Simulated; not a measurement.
Program: an electronic-structure code.

Input file:

```yaml
accuracy: low
crystal:
  lattice:
    - [5.78, 0.0, 0.0]
    - [-2.89, 5.005627, 0.0]
    - [0.0, 0.0, 17.2318]
  atoms:
    - { symbol: W, position: [0.0, 0.0, 0.0580322] }
    - { symbol: C, position: [0.3359302, 0.17883474, 0.1306445] }
    - { symbol: W, position: [0.00063033, 0.00498395, 0.22866901] }
    - { symbol: C, position: [0.32744035, 0.20131123, 0.28962651] }
    - { symbol: W, position: [0.0, 0.5, 0.0580322] }
    - { symbol: C, position: [0.34965654, 0.70103592, 0.13712034] }
    - { symbol: W, position: [0.00762207, 0.51147549, 0.22827001] }
    - { symbol: C, position: [0.38195301, 0.71271226, 0.29009891] }
    - { symbol: W, position: [0.5, 0.0, 0.0580322] }
    - { symbol: C, position: [0.84195942, 0.1812238, 0.133355] }
    - { symbol: W, position: [0.51103878, 0.02092881, 0.22424678] }
    - { symbol: C, position: [0.82888636, 0.1649966, 0.29703071] }
    - { symbol: W, position: [0.5, 0.5, 0.0580322] }
    - { symbol: C, position: [0.84158458, 0.66943539, 0.13410182] }
    - { symbol: W, position: [0.51735524, 0.51915966, 0.22877018] }
    - { symbol: C, position: [0.82831489, 0.68039349, 0.29129473] }
    - { symbol: Si, position: [0.41896815, 0.48095714, 0.54380822] }
    - { symbol: Cl, position: [0.05844202, 0.43722001, 0.5136834] }
    - { symbol: Cl, position: [0.40512203, 0.12710592, 0.52532664] }
    - { symbol: Cl, position: [0.73024585, 0.74904288, 0.47885162] }
    - { symbol: Cl, position: [0.5277644, 0.56519763, 0.65730503] }
basis:
  ecutwfc: 420.0
kpoints:
  mp_grid: { grid: [2, 2, 1] }
hamiltonian:
  xc: pbe
  pseudopotentials: { kind: paw, paw: { folder: soft_1 } }
scf:
  occupations: { method: fermi_dirac, width: 0.1 }
  lower_state_search: "off"
  max_iter: 58
md:
  timestep: 1
  n_steps: 25
  ensemble: nvt_nose_hoover
  temperature: 1400.0
  initial_velocities: maxwell_boltzmann
  seed: 536021
  nose_hoover: { tau: 50.0, chain_length: 3 }
  constraints: [{ sites: [0, 4, 8, 12] }]
  dt: 0.5
```

Launched with:

```bash
$ dft run input.yaml --threads 2 --pin off --max-ram 5120MiB --backend cpu --events-out ev --progress --plain --runs-dir out
```

Question: Does this input run?

Answer: The program refused the input.

```
Error: YAML parse error: error: line 49 column 3: unknown field `dt`, expected one of timestep, n_steps, ensemble, temperature, temperature_schedule, friction, pressure, stress_2d, fix_cell, beads, quantum_up_to, nose_hoover, initial_velocities, initial_site_velocities, seed, constraints, density_extrapolation, masses
  --> <input>:49:3
   |
47 |   nose_hoover: { tau: 50.0, chain_length: 3 }
48 |   constraints: [{ sites: [0, 4, 8, 12] }]
49 |   dt: 0.5
   |   ^ unknown field `dt`, expected one of timestep, n_steps, ensemble, temperature, temperature_schedule, friction, pressure, stress_2d, fix_cell, beads, quantum_up_to, nose_hoover, initial_velocities, initial_site_velocities, seed, constraints, density_extrapolation, masses
50 | checkpoint: { write: ck, compress: false, write_wavefunctions: fals…
```

The PBE dynamics run behind this (21 atoms in its input) lasted 0.02 s of wall time on 2 threads of Arm Neoverse V2. The host was shared, so the time is rough. The program was a development build.
